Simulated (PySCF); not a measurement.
**Po⁷¹⁺, At⁷²⁺, Rn⁷³⁺: ionisation energies with spin-orbit coupling**

Aim: the ionisation energy of these ions from differences of total energies, at each level of theory, and how far each lands from the tabulated value where there is one.

Program: PySCF 2.14.0. Level of theory: two-component X2C-1e, generalised determinants. These are calculated values, not measurements, unless marked.

## 1. What is computed

```
Elements                                  : polonium (Z = 84), astatine (Z = 85), radon (Z = 86)
Basis                                     : one for each species, given in its step
Hamiltonian                               : two-component X2C-1e, Gaussian nucleus, no Breit or QED terms; spin-orbit coupling, run by run: off; screened by Boettger's factors
Core shells frozen in the correlated runs : 1s2 (for Po⁷¹⁺)
State 1                                   : Po⁷¹⁺: [Ne] 3s2 3p1; 3p1/2 filled at m_j = +1/2
State 2                                   : At⁷²⁺: [Ne] 3s2 3p1; 3p1/2 filled at m_j = +1/2
State 3                                   : Rn⁷³⁺: [Ne] 3s2 3p1; 3p1/2 filled at m_j = +1/2
Needed too, but not shown                 : Po⁷²⁺ [Ne] 3s2 (1S), At⁷³⁺ [Ne] 3s2 (1S), Rn⁷⁴⁺ [Ne] 3s2 (1S)
Methods                                   : GHF, GMP2
```

Outer shells as boxes (Hund's rule):

Po71+ [Ne] 3s2 3p1
```
[Ne] core
3s [↑↓]
3p [↑ ][  ][  ]
```

At72+ [Ne] 3s2 3p1
```
[Ne] core
3s [↑↓]
3p [↑ ][  ][  ]
```

Rn73+ [Ne] 3s2 3p1
```
[Ne] core
3s [↑↓]
3p [↑ ][  ][  ]
```

A driver program built on PySCF's X2C-1e integrals ran all steps in one process from the settings above; there is no separate input file.

The integrals over 107 functions and the set-up took 0.41 s of CPU time.

## 2. Po⁷¹⁺, method by method

Basis: an even-tempered Gaussian basis (17 s from 26 bohr⁻², ratio 2.4; 14 p from 34 bohr⁻², ratio 2.4; 4 d from 110 bohr⁻², ratio 2.6; 4 f from 170 bohr⁻², ratio 2.6).

#### GHF (spin-free)

The program printed:

```text
cycle= 1 E= -15710.2595160015  delta_E= -1.57e+04  |FDS-SDF|= 0.211
cycle= 2 E= -15710.2719787478  delta_E= -0.0125  |FDS-SDF|= 0.0109
cycle= 3 E= -15710.2720592599  delta_E= -8.05e-05  |FDS-SDF|= 0.00106
cycle= 4 E= -15710.2720683207  delta_E= -9.06e-06  |FDS-SDF|= 0.000827
cycle= 5 E= -15710.2720771537  delta_E= -8.83e-06  |FDS-SDF|= 0.000824
cycle= 6 E= -15710.2723513843  delta_E= -0.000274  |FDS-SDF|= 0.000836
cycle= 7 E= -15710.2724944584  delta_E= -0.000143  |FDS-SDF|= 0.000939
cycle= 8 E= -15710.2731012196  delta_E= -0.000607  |FDS-SDF|= 0.00731
cycle= 9 E= -15710.2732879936  delta_E= -0.000187  |FDS-SDF|= 0.0215
cycle= 10 E= -15710.2728878400  delta_E= 0.0004  |FDS-SDF|= 0.0694
cycle= 11 E= -15710.2729516951  delta_E= -6.39e-05  |FDS-SDF|= 0.067
cycle= 12 E= -15710.2736553322  delta_E= -0.000704  |FDS-SDF|= 0.0288
cycle= 13 E= -15710.2738132280  delta_E= -0.000158  |FDS-SDF|= 0.00593
cycle= 14 E= -15710.2738202490  delta_E= -7.02e-06  |FDS-SDF|= 0.000329
cycle= 15 E= -15710.2738202723  delta_E= -2.33e-08  |FDS-SDF|= 4.25e-05
cycle= 16 E= -15710.2738202727  delta_E= -4.17e-10  |FDS-SDF|= 1.12e-07
```

It used 8.6 s of CPU time after the integrals (shared host).

Occupied spinors (without spin-orbit coupling the j labels only name the start):

```
spinor shell  electrons  mean energy (eV)  weight of the nominal j  rms radius (bohr)
       1s1/2          2         -100165.9                    1.000             0.0175
       2s1/2          2          -23241.7                    1.000             0.0695
       2p1/2          2          -20785.5                    0.717             0.0643
       2p3/2          4          -20779.8                    0.859             0.0644
       3s1/2          2           -9421.1                    1.000              0.167
       3p1/2          1           -8741.1                    0.884              0.166
```

M_J = 1/2, ⟨J²⟩ = 1.099, ⟨L²⟩ = 2.001, ⟨S²⟩ = 0.750.

#### GMP2 (spin-free)

The driver printed no log here.

It used 1.6 s of CPU time after the integrals (shared host).

With 11 electrons correlated and 46 very high virtual spinors dropped, the MP2 correlation energy is -0.51435 hartree. Largest pairs: 2p1/2-2p3/2 -0.1042, 2p3/2-2p3/2 -0.1017, 3s1/2-3s1/2 -0.0614, 2p3/2-2s1/2 -0.0465, 2p3/2-3s1/2 -0.0437.

#### GHF (screened spin-orbit)

The program printed:

```text
cycle= 1 E= -15763.2586827824  delta_E= -1.58e+04  |FDS-SDF|= 0.893
cycle= 2 E= -15763.2880152875  delta_E= -0.0293  |FDS-SDF|= 0.0199
cycle= 3 E= -15763.2881344923  delta_E= -0.000119  |FDS-SDF|= 0.000982
cycle= 4 E= -15763.2881354654  delta_E= -9.73e-07  |FDS-SDF|= 5.37e-05
cycle= 5 E= -15763.2881354686  delta_E= -3.21e-09  |FDS-SDF|= 5.95e-06
```

It used 3.3 s of CPU time after the integrals (shared host).

Occupied spinors:

```
spinor shell  electrons  mean energy (eV)  weight of the nominal j  rms radius (bohr)
       1s1/2          2         -100115.7                    1.000             0.0175
       2s1/2          2          -23223.7                    1.000             0.0696
       2p1/2          2          -22614.5                    1.000             0.0586
       2p3/2          4          -20079.3                    1.000             0.0668
       3s1/2          2           -9415.0                    1.000              0.167
       3p1/2          1           -9231.8                    1.000              0.157
```

M_J = 1/2, ⟨J²⟩ = 0.750, ⟨L²⟩ = 2.048, ⟨S²⟩ = 0.797.

#### GMP2 (screened spin-orbit)

No log was kept for this step.

It used 0.93 s of CPU time after the integrals (shared host).

With 11 electrons correlated and 46 very high virtual spinors dropped, the MP2 correlation energy is -0.51273 hartree. Largest pairs: 2p1/2-2p3/2 -0.1010, 2p3/2-2p3/2 -0.1008, 3s1/2-3s1/2 -0.0521, 2p3/2-3s1/2 -0.0461, 2p3/2-2s1/2 -0.0456.

## 3. At⁷²⁺

Basis: an even-tempered Gaussian basis (17 s from 27 bohr⁻², ratio 2.4; 14 p from 35 bohr⁻², ratio 2.4; 4 d from 110 bohr⁻², ratio 2.6; 4 f from 170 bohr⁻², ratio 2.6).

#### GHF (spin-free)

The program printed:

```text
cycle= 1 E= -16140.3415246055  delta_E= -1.61e+04  |FDS-SDF|= 0.215
cycle= 2 E= -16140.3543194874  delta_E= -0.0128  |FDS-SDF|= 0.0112
cycle= 3 E= -16140.3544035427  delta_E= -8.41e-05  |FDS-SDF|= 0.0011
cycle= 4 E= -16140.3544132500  delta_E= -9.71e-06  |FDS-SDF|= 0.000863
cycle= 5 E= -16140.3544227144  delta_E= -9.46e-06  |FDS-SDF|= 0.00086
cycle= 6 E= -16140.3547436651  delta_E= -0.000321  |FDS-SDF|= 0.000897
cycle= 7 E= -16140.3548697776  delta_E= -0.000126  |FDS-SDF|= 0.001
cycle= 8 E= -16140.3549746741  delta_E= -0.000105  |FDS-SDF|= 0.00162
cycle= 9 E= -16140.3558434842  delta_E= -0.000869  |FDS-SDF|= 0.0443
cycle= 10 E= -16140.3554904650  delta_E= 0.000353  |FDS-SDF|= 0.0618
cycle= 11 E= -16140.3554045652  delta_E= 8.59e-05  |FDS-SDF|= 0.0654
cycle= 12 E= -16140.3558621458  delta_E= -0.000458  |FDS-SDF|= 0.0433
cycle= 13 E= -16140.3562265307  delta_E= -0.000364  |FDS-SDF|= 0.00367
cycle= 14 E= -16140.3562294506  delta_E= -2.92e-06  |FDS-SDF|= 0.000377
cycle= 15 E= -16140.3562294799  delta_E= -2.93e-08  |FDS-SDF|= 8.51e-06
cycle= 16 E= -16140.3562294799  delta_E= -1.46e-11  |FDS-SDF|= 5.89e-07
```

CPU time 8.5 s on a shared host, the integrals not counted.

Occupied spinors (without spin-orbit coupling the j labels only name the start):

```
spinor shell  electrons  mean energy (eV)  weight of the nominal j  rms radius (bohr)
       1s1/2          2         -102959.6                    1.000             0.0172
       2s1/2          2          -23940.6                    1.000             0.0684
       2p1/2          2          -21360.7                    0.718             0.0634
       2p3/2          4          -21354.8                    0.859             0.0635
       3s1/2          2           -9703.6                    1.000              0.164
       3p1/2          1           -8989.3                    0.885              0.164
```

M_J = 1/2, ⟨J²⟩ = 1.095, ⟨L²⟩ = 2.001, ⟨S²⟩ = 0.750.

#### GMP2 (spin-free)

The driver printed no log here.

CPU time 1.6 s on a shared host, the integrals not counted.

With 11 electrons correlated and 44 very high virtual spinors dropped, the MP2 correlation energy is -0.51769 hartree. Largest pairs: 2p1/2-2p3/2 -0.1045, 2p3/2-2p3/2 -0.1020, 3s1/2-3s1/2 -0.0614, 2p3/2-2s1/2 -0.0467, 2p3/2-3s1/2 -0.0440.

#### GHF (screened spin-orbit)

The program printed:

```text
cycle= 1 E= -16197.3691503026  delta_E= -1.62e+04  |FDS-SDF|= 0.931
cycle= 2 E= -16197.3997230582  delta_E= -0.0306  |FDS-SDF|= 0.0205
cycle= 3 E= -16197.3998475785  delta_E= -0.000125  |FDS-SDF|= 0.00102
cycle= 4 E= -16197.3998486066  delta_E= -1.03e-06  |FDS-SDF|= 5.53e-05
cycle= 5 E= -16197.3998486098  delta_E= -3.21e-09  |FDS-SDF|= 5.68e-06
```

It used 3.3 s of CPU time after the integrals (shared host).

Occupied spinors:

```
spinor shell  electrons  mean energy (eV)  weight of the nominal j  rms radius (bohr)
       1s1/2          2         -102906.0                    1.000             0.0172
       2s1/2          2          -23921.5                    1.000             0.0684
       2p1/2          2          -23299.8                    1.000             0.0576
       2p3/2          4          -20617.7                    1.000             0.0659
       3s1/2          2           -9697.2                    1.000              0.165
       3p1/2          1           -9510.1                    1.000              0.155
```

M_J = 1/2, ⟨J²⟩ = 0.750, ⟨L²⟩ = 2.050, ⟨S²⟩ = 0.800.

#### GMP2 (screened spin-orbit)

The driver printed no log here.

It used 0.95 s of CPU time after the integrals (shared host).

With 11 electrons correlated and 44 very high virtual spinors dropped, the MP2 correlation energy is -0.51610 hartree. Largest pairs: 2p1/2-2p3/2 -0.1012, 2p3/2-2p3/2 -0.1010, 3s1/2-3s1/2 -0.0521, 2p3/2-3s1/2 -0.0465, 2p3/2-2s1/2 -0.0458.

## 4. Rn⁷³⁺: the ladder of methods

Basis: an even-tempered Gaussian basis (17 s from 28 bohr⁻², ratio 2.4; 14 p from 36 bohr⁻², ratio 2.4; 4 d from 120 bohr⁻², ratio 2.6; 4 f from 180 bohr⁻², ratio 2.6).

#### GHF (spin-free)

The program printed:

```text
cycle= 1 E= -16577.9930494380  delta_E= -1.66e+04  |FDS-SDF|= 0.218
cycle= 2 E= -16578.0051156905  delta_E= -0.0121  |FDS-SDF|= 0.0108
cycle= 3 E= -16578.0051819782  delta_E= -6.63e-05  |FDS-SDF|= 0.000971
cycle= 4 E= -16578.0051894592  delta_E= -7.48e-06  |FDS-SDF|= 0.00077
cycle= 5 E= -16578.0051968789  delta_E= -7.42e-06  |FDS-SDF|= 0.000767
cycle= 6 E= -16578.0054119802  delta_E= -0.000215  |FDS-SDF|= 0.000766
cycle= 7 E= -16578.0055618389  delta_E= -0.00015  |FDS-SDF|= 0.000866
cycle= 8 E= -16578.0065284750  delta_E= -0.000967  |FDS-SDF|= 0.023
cycle= 9 E= -16578.0055376424  delta_E= 0.000991  |FDS-SDF|= 0.087
cycle= 10 E= -16578.0058081043  delta_E= -0.00027  |FDS-SDF|= 0.0772
cycle= 11 E= -16578.0065997838  delta_E= -0.000792  |FDS-SDF|= 0.0363
cycle= 12 E= -16578.0067864523  delta_E= -0.000187  |FDS-SDF|= 0.0161
cycle= 13 E= -16578.0068280530  delta_E= -4.16e-05  |FDS-SDF|= 0.00542
cycle= 14 E= -16578.0068333792  delta_E= -5.33e-06  |FDS-SDF|= 0.00012
cycle= 15 E= -16578.0068333818  delta_E= -2.55e-09  |FDS-SDF|= 8.58e-06
```

CPU time 8.1 s on a shared host, the integrals not counted.

Occupied spinors (without spin-orbit coupling the j labels only name the start):

```
spinor shell  electrons  mean energy (eV)  weight of the nominal j  rms radius (bohr)
       1s1/2          2         -105804.8                    1.000             0.0169
       2s1/2          2          -24654.2                    1.000             0.0673
       2p1/2          2          -21944.7                    0.716             0.0625
       2p3/2          4          -21938.8                    0.858             0.0626
       3s1/2          2           -9991.7                    1.000              0.162
       3p1/2          1           -9241.3                    0.882              0.162
```

M_J = 1/2, ⟨J²⟩ = 1.105, ⟨L²⟩ = 2.001, ⟨S²⟩ = 0.750.

#### GMP2 (spin-free)

No log was kept for this step.

CPU time 1.6 s on a shared host, the integrals not counted.

With 11 electrons correlated and 44 very high virtual spinors dropped, the MP2 correlation energy is -0.51451 hartree. Largest pairs: 2p1/2-2p3/2 -0.1047, 2p3/2-2p3/2 -0.1024, 3s1/2-3s1/2 -0.0598, 2p3/2-2s1/2 -0.0470, 2p3/2-3s1/2 -0.0444.

#### GHF (screened spin-orbit)

The program printed:

```text
cycle= 1 E= -16639.3242246080  delta_E= -1.66e+04  |FDS-SDF|= 0.972
cycle= 2 E= -16639.3548718577  delta_E= -0.0306  |FDS-SDF|= 0.0206
cycle= 3 E= -16639.3549740716  delta_E= -0.000102  |FDS-SDF|= 0.000885
cycle= 4 E= -16639.3549747701  delta_E= -6.98e-07  |FDS-SDF|= 5.01e-05
cycle= 5 E= -16639.3549747725  delta_E= -2.44e-09  |FDS-SDF|= 4.75e-06
```

It used 3.3 s of CPU time after the integrals (shared host).

Occupied spinors:

```
spinor shell  electrons  mean energy (eV)  weight of the nominal j  rms radius (bohr)
       1s1/2          2         -105747.7                    1.000             0.0169
       2s1/2          2          -24633.8                    1.000             0.0673
       2p1/2          2          -23999.8                    1.000             0.0566
       2p3/2          4          -21163.6                    1.000             0.0650
       3s1/2          2           -9984.9                    1.000              0.162
       3p1/2          1           -9794.0                    1.000              0.152
```

M_J = 1/2, ⟨J²⟩ = 0.750, ⟨L²⟩ = 2.053, ⟨S²⟩ = 0.802.

#### GMP2 (screened spin-orbit)

The driver printed no log here.

It used 0.94 s of CPU time after the integrals (shared host).

With 11 electrons correlated and 44 very high virtual spinors dropped, the MP2 correlation energy is -0.51369 hartree. Largest pairs: 2p1/2-2p3/2 -0.1015, 2p3/2-2p3/2 -0.1013, 3s1/2-3s1/2 -0.0505, 2p3/2-3s1/2 -0.0469, 2p3/2-2s1/2 -0.0460.

## 5. The energy differences

Ionisation energy: Po⁷¹⁺ [Ne] 3s2 3p1 [3p1/2^1, M_J = 1/2] → Po⁷²⁺ [Ne] 3s2.

```
                    method  value (eV)  less the reference (eV)
           GHF (spin-free)      8740.5                   -479.5
          GMP2 (spin-free)      8741.2                   -478.8
 GHF (screened spin-orbit)      9231.1                    +11.1
GMP2 (screened spin-orbit)      9231.0                    +11.0
```

Reference: 9220 ± 60 eV (theoretical estimate listed by NIST; NIST Atomic Spectra Database, ionization energies). For this ion Breit and QED terms and the two-electron picture change, all absent here, are large against electron correlation. The spin-free rows have the spin-orbit operator switched off.

Ionisation energy: At⁷²⁺ [Ne] 3s2 3p1 [3p1/2^1, M_J = 1/2] → At⁷³⁺ [Ne] 3s2.

```
                    method  value (eV)  less the reference (eV)
           GHF (spin-free)      8988.6                   -511.4
          GMP2 (spin-free)      8989.4                   -510.6
 GHF (screened spin-orbit)      9509.4                     +9.4
GMP2 (screened spin-orbit)      9509.3                     +9.3
```

Reference: 9500 ± 70 eV (theoretical estimate listed by NIST; NIST Atomic Spectra Database, ionization energies). For this ion Breit and QED terms and the two-electron picture change, all absent here, are large against electron correlation. The spin-free rows have the spin-orbit operator switched off.

Ionisation energy: Rn⁷³⁺ [Ne] 3s2 3p1 [3p1/2^1, M_J = 1/2] → Rn⁷⁴⁺ [Ne] 3s2.

```
                    method  value (eV)  less the reference (eV)
           GHF (spin-free)      9240.6                   -539.4
          GMP2 (spin-free)      9241.3                   -538.7
 GHF (screened spin-orbit)      9793.2                    +13.2
GMP2 (screened spin-orbit)      9793.1                    +13.1
```

Reference: 9780 ± 90 eV (theoretical estimate listed by NIST; NIST Atomic Spectra Database, ionization energies). For this ion Breit and QED terms and the two-electron picture change, all absent here, are large against electron correlation. The spin-free rows have the spin-orbit operator switched off.

The differences also use runs on Po⁷²⁺ [Ne] 3s2 (1S), At⁷³⁺ [Ne] 3s2 (1S), Rn⁷⁴⁺ [Ne] 3s2 (1S), which are not shown here.

## 6. Results

| quantity | value |
| --- | --- |
| ionisation energy, Po⁷¹⁺ | GHF (spin-free) 8740.5, GMP2 (screened spin-orbit) 9231.0 eV; reference 9220 ± 60 |
| ionisation energy, At⁷²⁺ | GHF (spin-free) 8988.6, GMP2 (screened spin-orbit) 9509.3 eV; reference 9500 ± 70 |
| ionisation energy, Rn⁷³⁺ | GHF (spin-free) 9240.6, GMP2 (screened spin-orbit) 9793.1 eV; reference 9780 ± 90 |

For the first difference the methods span 490.58 eV, from GHF (spin-free) (8740.5) to GHF (screened spin-orbit) (9231.1). The reference is uncertain or not like for like (spin-orbit coupling or other relativistic terms), so no ranking of close methods is drawn. Spin-orbit coupling moves the first difference by +489.791 eV at GMP2. All values hold for this basis alone; no basis-set limit was taken.
